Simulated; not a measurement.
# Rb2Si2S: a trial structure relaxed

The task: take a trial cell of Rb2Si2S to zero force and stress.

Program: an electronic-structure code. Level of theory: DFT PBE, scalar-relativistic, plane waves, PAW. These are calculated values, not measurements.

### 1 The starting structure

Symmetry: P-3m1, No. 164, trigonal system. Conventional cell: a = 4.972 Å, b = 4.972 Å, c = 8.117 Å, α = 90.00°, β = 90.00°, γ = 120.00°. Rb (site symmetry 3m) is surrounded by 4 Si at 3.03 to 3.10 Å and 3 S at 3.51 Å. Around Si (site symmetry 3m) lie 4 Rb at 3.03 to 3.10 Å. S (site symmetry -3m) is surrounded by 6 Rb at 3.51 Å.

As a file:

```
CELL_PARAMETERS angstrom
4.97154 0.00000 0.00000
-2.48577 4.30548 0.00000
0.00000 0.00000 8.11715
ATOMIC_POSITIONS crystal
Rb 0.66667 0.33333 0.24898
Rb 0.33333 0.66667 0.75102
Si 0.66667 0.33333 0.63047
Si 0.33333 0.66667 0.36953
S 0.00000 0.00000 0.00000
```

Recipe of the guess: species swapped into a database cell of EuMg2Bi2 (P-3m1, No. 164), with S on the Eu sites, Si on the Mg sites and Rb on the Bi sites. The dimensions are guesses.

### 2 Probe: one point on a coarse mesh

Contents of input.yaml:

```yaml
crystal:
  lattice:
    - [4.97153755, 0.0, 0.0]
    - [-2.48576878, 4.30547782, 0.0]
    - [0.0, 0.0, 8.11715072]
  atoms:
    - { symbol: Rb, position: [0.66666667, 0.33333333, 0.2489787] }
    - { symbol: Rb, position: [0.33333333, 0.66666667, 0.7510213] }
    - { symbol: Si, position: [0.66666667, 0.33333333, 0.63047278] }
    - { symbol: Si, position: [0.33333333, 0.66666667, 0.36952722] }
    - { symbol: S, position: [0.0, 0.0, 0.0] }
basis:
  ecutwfc: 420
kpoints:
  mp_grid: { grid: [6, 6, 2] }
hamiltonian:
  xc: pbe
scf:
  occupations: { method: gaussian, width: 0.1 }
  lower_state_search: "off"
output:
  forces: true
  stress: true
  eigenvalues: true
```

The run is started by

```sh
dft run input.yaml --threads 1 --pin off --max-ram 2048MiB --backend cpu --events-out ev --progress --plain --runs-dir out
```

The program printed (excerpt; [...] marks lines left out):

```text
Warning: RAYON_NUM_THREADS=1 ignored (pool sized by the plan → 1); use --threads N
[...]
Pseudopotentials: kind: paw
Pseudopotential: Rb, paw, valence charge 9, recommended cutoff 420 eV (normal), Rb.paw
Pseudopotential: Si, paw, valence charge 4, recommended cutoff 420 eV (normal), Si.paw
Pseudopotential: S, paw, valence charge 6, recommended cutoff 420 eV (normal), S.paw
Functional definition: PBE
[...]
Crystal: 5 atoms, lattice volume = 173.746 Å³
Basis set: ecut = 420 eV, 3405 PW (Γ), exchange–correlation on 72×72×120 points (8 copies of the dense FFT grid, shifted against one another)
Bands: 21, of which v1, the nominal top of the filled ones, is band 16 counted from 1 (15 counted from 0)
Symmetry: 12 space group operations
[...]
Fermi energy:    2.983236 eV
[...]
--- Forces (eV/Å), atoms counted from 1 ---
  atom   1  Rb    -0.00000000     0.00000000    -2.15374006
  atom   2  Rb     0.00000000     0.00000000     2.15374006
  atom   3  Si    -0.00000000    -0.00000000    -1.56480130
  atom   4  Si     0.00000000     0.00000000     1.56480130
  atom   5  S      0.00000000    -0.00000000     0.00000000
[...]
--- Stress (GPa, compression-positive) ---
        2.323006      -0.000000      -0.000000
       -0.000000       2.323006       0.000000
       -0.000000       0.000000      -0.903140
  P = ⅓ Tr σ = 1.2476 GPa (12.476 kbar)
--- Band table (eV; the first three rows and the last of 14) ---
  k-point 0: bands = ["-23.0657", "-23.0567", "-7.8433", "-7.3186", "-7.3186", "-7.2839", "-7.2839", "-7.2172", "-7.1183", "-3.7589", "-2.8611", "2.1684", "2.5047", "2.5047", "2.6294", "2.9344", "2.9344", "4.0867", "4.0867", "4.8188", "7.7604"]
[...]
```

Wall time 4.3 s (1 thread of Intel Xeon Platinum 8259CL at 2.50GHz (Skylake/Cascade Lake), shared host); peak memory 0.45 GiB.

Read-out: pressure 1.2 GPa, largest force 2.15 eV/Å, gap on this mesh none (metal). A guess like this is first relaxed loosely on the coarse mesh.

(Continued in part 2 of 3.)
